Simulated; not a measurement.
**TiO2: energy against volume**

Aim, for TiO2: follow energy and moments against volume.

Program: an electronic-structure code. Level of theory: DFT PBE+U, scalar-relativistic, plane waves, PAW. These are calculated values, not measurements.

### 1 The starting structure

It takes space group C2/c (No. 15, monoclinic). The conventional cell has a = 5.412 Å, b = 5.413 Å, c = 5.472 Å, α = 90.00°, β = 118.77°, γ = 90.00°. Around Ti (site symmetry 2) lie 6 O at 1.93 to 2.00 Å. Around O (site symmetry 1) lie 3 Ti at 1.93 to 2.00 Å.

Cell or atoms stand a little off a more symmetric structure (I4_1/amd at a tolerance of 0.3 Å), so results at this geometry aren't those of that ideal crystal.

As a file:

```cif
data_structure
_symmetry_space_group_name_H-M 'P 1'
_symmetry_Int_Tables_number 1
_cell_length_a 3.8273
_cell_length_b 3.8273
_cell_length_c 5.4720
_cell_angle_alpha 109.893
_cell_angle_beta 109.893
_cell_angle_gamma 90.013
_cell_volume 70.26
loop_
_atom_site_label
_atom_site_type_symbol
_atom_site_fract_x
_atom_site_fract_y
_atom_site_fract_z
_atom_site_occupancy
Ti1 Ti 0.13411 0.86589 0.25000 1
Ti2 Ti 0.86589 0.13411 0.75000 1
O1 O 0.33122 0.08876 0.66715 1
O2 O 0.66878 0.91124 0.33285 1
O3 O 0.91124 0.66878 0.83285 1
O4 O 0.08876 0.33122 0.16715 1
```

The structure comes from the Materials Project (structure only); it is used as listed.

### 2 The base run, which the others are set against

input.yaml reads:

```yaml
crystal:
  lattice:
    - [2.706034, -2.706655, 0.0]
    - [2.706034, 2.706655, 0.0]
    - [-2.633531, 0.0, 4.796637]
  atoms:
    - { symbol: Ti, position: [0.13411, 0.86589, 0.25] }
    - { symbol: Ti, position: [0.86589, 0.13411, 0.75] }
    - { symbol: O, position: [0.331221, 0.088755, 0.667149] }
    - { symbol: O, position: [0.668779, 0.911245, 0.332851] }
    - { symbol: O, position: [0.911245, 0.668779, 0.832851] }
    - { symbol: O, position: [0.088755, 0.331221, 0.167149] }
basis:
  ecutwfc: 420
kpoints:
  mp_grid: { grid: [6, 6, 6] }
hamiltonian:
  xc: pbe
  hubbard: { sites: [{ species: Ti, l: d, u_eff: 4.0 }] }
scf:
  occupations: { method: gaussian, width: 0.02 }
output:
  forces: true
  stress: true
  eigenvalues: true
  populations: true
```

It was run beforehand and gave: -1211.8051 eV/atom at zero smearing, pressure 1.42 GPa, largest force 0.168 eV/Å, gap on the mesh 2.57 eV, in 9 SCF cycles and 15 s.

### 3 V/V0 = 1.06, start: large parallel starting moments

input.yaml, as its differences from that of step 2:

```diff
@@ -2,8 +2,8 @@
   lattice:
-    - [2.706034, -2.706655, 0.0]
-    - [2.706034, 2.706655, 0.0]
-    - [-2.633531, 0.0, 4.796637]
+    - [2.7591069643, -2.7597401439, 0.0]
+    - [2.7591069643, 2.7597401439, 0.0]
+    - [-2.6851819758, 0.0, 4.8907125897]
   atoms:
-    - { symbol: Ti, position: [0.13411, 0.86589, 0.25] }
-    - { symbol: Ti, position: [0.86589, 0.13411, 0.75] }
+    - { symbol: Ti, position: [0.13411, 0.86589, 0.25], spin: 2.5 }
+    - { symbol: Ti, position: [0.86589, 0.13411, 0.75], spin: 2.5 }
     - { symbol: O, position: [0.331221, 0.088755, 0.667149] }
@@ -26 +26,3 @@
   populations: true
+magnetization:
+  spin_polarized: true
```

Command:

```sh
$ dft run input.yaml --threads 1 --pin off --max-ram 2560MiB --backend cpu --events-out ev --progress --plain --runs-dir out
```

What it wrote (excerpt; [...] marks lines left out):

```text
Warning: where an SCF of this run starts from atoms to list the orders of its open shells, Ti (sites 0, 1, from 0) starts with 2.00 μB on its 3d shell, in the place of the 2.50 μB that the deck gives it: its open shells can hold no more by Hund's first rule. To start from spheres of the [...]
Warning: RAYON_NUM_THREADS=1 ignored (pool sized by the plan → 1); use --threads N
Ti: projections on atomic orbitals take those of the free atom [Ne] 3s2 3p6 3d2 4s2, of charge +0.00 (hamiltonian.pseudopotentials.projection_atoms); the dataset's partial waves leave at most 4.1e-7 of an orbital's norm unspanned inside its sphere
O: projections on atomic orbitals take those of the free atom [He] 2s2 2p4, of charge +0.00 (hamiltonian.pseudopotentials.projection_atoms); the dataset's partial waves leave at most 1.9e-8 of an orbital's norm unspanned inside its sphere
[...]
Pseudopotentials: kind: paw
Pseudopotential: Ti, paw, valence charge 12, recommended cutoff 420 eV (normal), Ti.paw
Pseudopotential: O, paw, valence charge 6, recommended cutoff 420 eV (normal), O.paw
Functional definition: PBE
[...]
Crystal: 6 atoms, lattice volume = 74.480 Å³
Basis set: ecut = 420 eV, 1485 PW (Γ), exchange–correlation on 54×54×80 points (8 copies of the dense FFT grid, shifted against one another)
Bands: 33, of which v1, the nominal top of the filled ones, is band 24 counted from 1 (23 counted from 0)
Symmetry: 4 space group operations
Space group: C2/c (ITA 15), of the structure as read, at distance tolerance 4.2e-5 Å
Magnetic group: BNS 15.85 (UNI 92), of the structure as read, at distance tolerance 4.2e-5 Å
k-points: 68 of 216
[...]
Starting moments: Σ|m| = 5 μB on 2 of 6 sites
[...]
WARN: the starting moments were not kept: the SCF closed with an absolute magnetisation of 4.5e-6 μB, where they sum to 5 μB in size (2 sites). That is at most 0.1 of that sum. Measured as dr2_m measures the in/out step, that magnetisation stands 3.2e-12 eV from none, at or under the [...]
SCF converged after 15 iterations
Magnetization: 0.0000 μB (24.0000 up, 24.0000 down)
Absolute magnetization: 0.0000 μB (∫|ρ↑−ρ↓|, with the PAW one-centre terms)
Spin contamination: 0.0000 ħ² per cell (⟨S²⟩ above its minimum at these occupations)
Per-site moments (μB) at R_I (Å): [(1.508327280038654e-7, 0.8131860379079148), (1.5083272788330263e-7, 0.8131860379079147), (-1.1295694285959307e-7, 0.8131860379079147), (-1.1295694269472787e-7, 0.8131860379079148), (-1.1295694271039408e-7, 0.8131860379079148), (-1.1295694281918147e-7, [...]
Free energy (F): -7270.719733 eV
[...]
E sigma→0 (E₀):  -7270.719733 eV
Fermi energy:    7.725465 eV
[...]
--- Forces (eV/Å), atoms counted from 1 ---
  atom   1  Ti    -0.00000000     0.07407086     0.00000000
  atom   2  Ti     0.00000000    -0.07407086    -0.00000000
  atom   3  O      0.01642445    -0.06090014    -0.46394250
  atom   4  O     -0.01642445     0.06090014     0.46394250
  atom   5  O     -0.01642445    -0.06090014     0.46394250
  atom   6  O      0.01642445     0.06090014    -0.46394250
[...]
--- Stress (GPa, compression-positive) ---
       -9.125004       0.000000      -0.373752
        0.000000      -9.165867      -0.000000
       -0.373752      -0.000000      -9.595096
  P = ⅓ Tr σ = -9.2953 GPa (-92.953 kbar)
--- Band table (eV; the first three rows and the last of 136) ---
[...]
Occupation matrices written to <dir>
--- Löwdin populations: 6 sites ---
  site symbol       q [e]    m [muB]
     0     Ti     10.4489     0.0000
     1     Ti     10.4489     0.0000
     2      O      6.7265    -0.0000
     3      O      6.7265    -0.0000
     4      O      6.7265    -0.0000
     5      O      6.7265    -0.0000
  spilling = 0.004083 (of n_electrons = 48.000000)
```

It took 74 s on 1 thread of Intel Xeon Platinum 8259CL at 2.50GHz (Skylake/Cascade Lake), shared host; peak memory 0.79 GiB.

Result: -1211.7866 eV/atom at zero smearing, pressure -9.30 GPa, largest force 0.468 eV/Å and a gap of 2.40 eV on the mesh. The moments have vanished. The log warns that the starting moments were lost.

### 4 V/V0 = 1.12, start: large parallel starting moments

input.yaml, as its differences from that of step 3:

```diff
@@ -2,5 +2,5 @@
   lattice:
-    - [2.7591069643, -2.7597401439, 0.0]
-    - [2.7591069643, 2.7597401439, 0.0]
-    - [-2.6851819758, 0.0, 4.8907125897]
+    - [2.8102131169, -2.8108580246, 0.0]
+    - [2.8102131169, 2.8108580246, 0.0]
+    - [-2.7349188369, 0.0, 4.9813018662]
   atoms:
```

Command:

```sh
$ dft run input.yaml --threads 1 --pin off --max-ram 2560MiB --backend cpu --events-out ev --progress --plain --runs-dir out
```

What it wrote (excerpt; [...] marks lines left out):

```text
Warning: where an SCF of this run starts from atoms to list the orders of its open shells, Ti (sites 0, 1, from 0) starts with 2.00 μB on its 3d shell, in the place of the 2.50 μB that the deck gives it: its open shells can hold no more by Hund's first rule. To start from spheres of the [...]
Warning: RAYON_NUM_THREADS=1 ignored (pool sized by the plan → 1); use --threads N
Ti: projections on atomic orbitals take those of the free atom [Ne] 3s2 3p6 3d2 4s2, of charge +0.00 (hamiltonian.pseudopotentials.projection_atoms); the dataset's partial waves leave at most 4.1e-7 of an orbital's norm unspanned inside its sphere
O: projections on atomic orbitals take those of the free atom [He] 2s2 2p4, of charge +0.00 (hamiltonian.pseudopotentials.projection_atoms); the dataset's partial waves leave at most 1.9e-8 of an orbital's norm unspanned inside its sphere
[...]
Pseudopotentials: kind: paw
Pseudopotential: Ti, paw, valence charge 12, recommended cutoff 420 eV (normal), Ti.paw
Pseudopotential: O, paw, valence charge 6, recommended cutoff 420 eV (normal), O.paw
Functional definition: PBE
[...]
Crystal: 6 atoms, lattice volume = 78.696 Å³
[...]
WARN: the starting moments were not kept: the SCF closed with an absolute magnetisation of 6.7e-6 μB, where they sum to 5 μB in size (2 sites). That is at most 0.1 of that sum. Measured as dr2_m measures the in/out step, that magnetisation stands 7.6e-12 eV from none, at or under the [...]
Free energy (F): -7270.366753 eV
[...]
E sigma→0 (E₀):  -7270.366753 eV
Fermi energy:    7.010159 eV
[...]
--- Forces (eV/Å), atoms counted from 1 ---
  atom   1  Ti    -0.00000000     0.01801077     0.00000000
  atom   2  Ti     0.00000000    -0.01801077    -0.00000000
  atom   3  O      0.05387354    -0.10823274    -0.70257366
  atom   4  O     -0.05387354     0.10823274     0.70257366
  atom   5  O     -0.05387354    -0.10823274     0.70257366
  atom   6  O      0.05387354     0.10823274    -0.70257366
[...]
--- Stress (GPa, compression-positive) ---
      -16.839291       0.000000      -0.697829
        0.000000     -16.858985      -0.000000
       -0.697829      -0.000000     -17.648982
  P = ⅓ Tr σ = -17.1158 GPa (-171.158 kbar)
--- Band table (eV; the first three rows and the last of 136) ---
[...]
Occupation matrices written to <dir>
--- Löwdin populations: 6 sites ---
  site symbol       q [e]    m [muB]
     0     Ti     10.4249     0.0000
     1     Ti     10.4249     0.0000
     2      O      6.7366    -0.0000
     3      O      6.7366    -0.0000
     4      O      6.7366    -0.0000
     5      O      6.7366    -0.0000
  spilling = 0.004246 (of n_electrons = 48.000000)
```

Run time: 78 s. Hardware: 1 thread of Intel Xeon Platinum 8259CL at 2.50GHz (Skylake/Cascade Lake), shared host; peak memory 0.81 GiB.

Read-out: -1211.7278 eV/atom at zero smearing, pressure -17.12 GPa, largest force 0.713 eV/Å and a gap of 2.24 eV on the mesh. The moments have vanished. The log warns that the starting moments were lost.

(Continued in part 2 of 2.)
